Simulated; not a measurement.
**AlCu: symmetry broken, then relaxed**

The task, for AlCu: break the symmetry and see whether a relaxation comes back.

Program: an electronic-structure code. Level of theory: DFT PBEsol, scalar-relativistic, plane waves, PAW. These are calculated values, not measurements.

2 further runs of the same task are left out: 2 set aside as unsound or not needed.

### 1 The system as given

The structure is cubic, space group Pm-3m (No. 221). The conventional cell has a = 2.956 Å, b = 2.956 Å, c = 2.956 Å, α = 90.00°, β = 90.00°, γ = 90.00°. Al (site symmetry m-3m) has 8 Cu at 2.56 Å as nearest neighbours. Cu (site symmetry m-3m) is surrounded by 8 Al at 2.56 Å.

Coordinates:

```cif
data_structure
_symmetry_space_group_name_H-M 'Pm-3m'
_symmetry_Int_Tables_number 221
_cell_length_a 2.9560
_cell_length_b 2.9560
_cell_length_c 2.9560
_cell_angle_alpha 90.000
_cell_angle_beta 90.000
_cell_angle_gamma 90.000
_cell_volume 25.83
loop_
_atom_site_label
_atom_site_type_symbol
_atom_site_symmetry_multiplicity
_atom_site_Wyckoff_symbol
_atom_site_fract_x
_atom_site_fract_y
_atom_site_fract_z
_atom_site_occupancy
Al1 Al 1 a 0.00000 0.00000 0.00000 1
Cu1 Cu 1 b 0.50000 0.50000 0.50000 1
```

It goes back to an entry of the Materials Project, which need not be the stable form.

It is built from the cell relaxed beforehand with the same method (12.91 Å³/atom).

### 2 The undisturbed cell

Input file input.yaml:

```yaml
crystal:
  lattice:
    - [2.9560037095, 0.0, 0.0]
    - [0.0, 2.9560037095, 0.0]
    - [0.0, 0.0, 5.9120074189]
  atoms:
    - { symbol: Al, position: [0.0, 0.0, 0.0] }
    - { symbol: Al, position: [0.0, 0.0, 0.5] }
    - { symbol: Cu, position: [0.5, 0.5, 0.25] }
    - { symbol: Cu, position: [0.5, 0.5, 0.75] }
basis:
  ecutwfc: 420
kpoints:
  mp_grid: { grid: [12, 12, 6] }
hamiltonian:
  xc: pbesol
scf:
  occupations: { method: gaussian, width: 0.15 }
output:
  forces: true
  stress: true
  eigenvalues: true
```

Started as:

```console
dft run input.yaml --threads 1 --pin off --max-ram 2560MiB --backend cpu --events-out ev --progress --plain --runs-dir out
```

The log of the run (excerpt; [...] marks lines left out):

```text
Warning: RAYON_NUM_THREADS=1 ignored (pool sized by the plan → 1); use --threads N
[...]
Pseudopotentials: kind: paw
Pseudopotential: Al, paw, valence charge 3, recommended cutoff 420 eV (normal), Al.paw
Pseudopotential: Cu, paw, valence charge 19, recommended cutoff 420 eV (normal), Cu.paw
Functional definition: PBEsol
[...]
Crystal: 4 atoms, lattice volume = 51.659 Å³
Basis set: ecut = 420 eV, 983 PW (Γ), exchange–correlation on 40×40×80 points (8 copies of the dense FFT grid, shifted against one another)
Bands: 27, of which v1, the nominal top of the filled ones, is band 22 counted from 1 (21 counted from 0)
Symmetry: 32 space group operations
Space group: Pm-3m (ITA 221), of the structure as read, at distance tolerance 3.7e-5 Å
[...]
SCF converged after 7 iterations
Free energy (F): -14227.291956 eV
[...]
E sigma→0 (E₀):  -14227.285861 eV
Entropy (-TS):   -0.012191 eV (-3.048 meV/atom)
Fermi energy:    13.632867 eV
[...]
--- Forces (eV/Å), atoms counted from 1 ---
  atom   1  Al    -0.00000000     0.00000000     0.00000000
  atom   2  Al    -0.00000000     0.00000000    -0.00000000
  atom   3  Cu     0.00000000     0.00000000     0.00000000
  atom   4  Cu     0.00000000     0.00000000     0.00000000
[...]
--- Stress (GPa, compression-positive) ---
       -0.071555       0.000000       0.000000
        0.000000      -0.071555       0.000000
        0.000000       0.000000      -0.071556
  P = ⅓ Tr σ = -0.0716 GPa (-0.716 kbar)
--- Band table (eV; the first three rows and the last of 112) ---
[... band rows left out ...]
[...]
```

It took 5.1 s on 1 thread of AMD EPYC 7R43 (Zen 3), shared host; peak memory 0.45 GiB.

The cell is repeated 2 times, 4 atoms in all. The reference gives a free energy of -14227.2920 eV, pressure -0.07 GPa, largest force 0.000 eV/Å and gap on the mesh none (metal).

### 3 The disturbance

All atoms moved at random, sigma 0.1 Å a component, cell strained at random, sigma 0.03. Displacements in the unstrained cell, with the mean shift removed:

```csv
atom,ux (Å),uy (Å),uz (Å)
Al1,-0.105,0.135,0.160
Al2,-0.050,-0.035,-0.102
Cu3,0.154,-0.099,0.083
Cu4,0.001,-0.001,-0.142
```

Strain (xx, yy, zz, yz, xz, xy; engineering shear): (-0.0342, 0.0096, 0.0097, 0.0357, -0.0391, -0.0071).

### 4 Single point of the disturbed structure

Input file input.yaml:

```yaml
crystal:
  lattice:
    - [2.8548911235, -0.0104307176, -0.057799449]
    - [-0.0104307176, 2.984442363, 0.0527618192]
    - [-0.115598898, 0.1055236384, 5.9692370386]
  atoms:
    - { symbol: Al, position: [-0.0355191629, 0.0458042077, 0.0271142013] }
    - { symbol: Al, position: [-0.0169806648, -0.0119021721, 0.482789169] }
    - { symbol: Cu, position: [0.5521216315, 0.4663514704, 0.2640448747] }
    - { symbol: Cu, position: [0.5003781962, 0.499746494, 0.726051755] }
basis:
  ecutwfc: 420
kpoints:
  mp_grid: { grid: [12, 12, 6] }
hamiltonian:
  xc: pbesol
scf:
  occupations: { method: gaussian, width: 0.15 }
output:
  forces: true
  stress: true
  eigenvalues: true
```

Started as:

```console
dft run input.yaml --threads 1 --pin off --max-ram 2560MiB --backend cpu --events-out ev --progress --plain --runs-dir out
```

The log of the run (excerpt; [...] marks lines left out):

```text
Warning: RAYON_NUM_THREADS=1 ignored (pool sized by the plan → 1); use --threads N
[...]
Pseudopotentials: kind: paw
Pseudopotential: Al, paw, valence charge 3, recommended cutoff 420 eV (normal), Al.paw
Pseudopotential: Cu, paw, valence charge 19, recommended cutoff 420 eV (normal), Cu.paw
Functional definition: PBEsol
[...]
Crystal: 4 atoms, lattice volume = 50.823 Å³
[...]
  atom   1  Al     0.73034812    -0.78052745    -1.79112102
  atom   2  Al     0.99883881    -0.29236884     1.62927766
  atom   3  Cu    -1.62484493     1.18833385    -0.51306682
  atom   4  Cu    -0.10434884    -0.11543043     0.67496275
[...]
--- Stress (GPa, compression-positive) ---
        7.908951      -2.871860       2.889856
       -2.871860       7.923257      -0.371093
        2.889855      -0.371093       9.281112
  P = ⅓ Tr σ = 8.3711 GPa (83.711 kbar)
--- Band table (eV; the first three rows and the last of 436) ---
[... band rows left out ...]
[...]
```

Run time: 35 s. Hardware: 1 thread of AMD EPYC 7R43 (Zen 3), shared host; peak memory 0.74 GiB.

(Continued in part 2 of 3.)
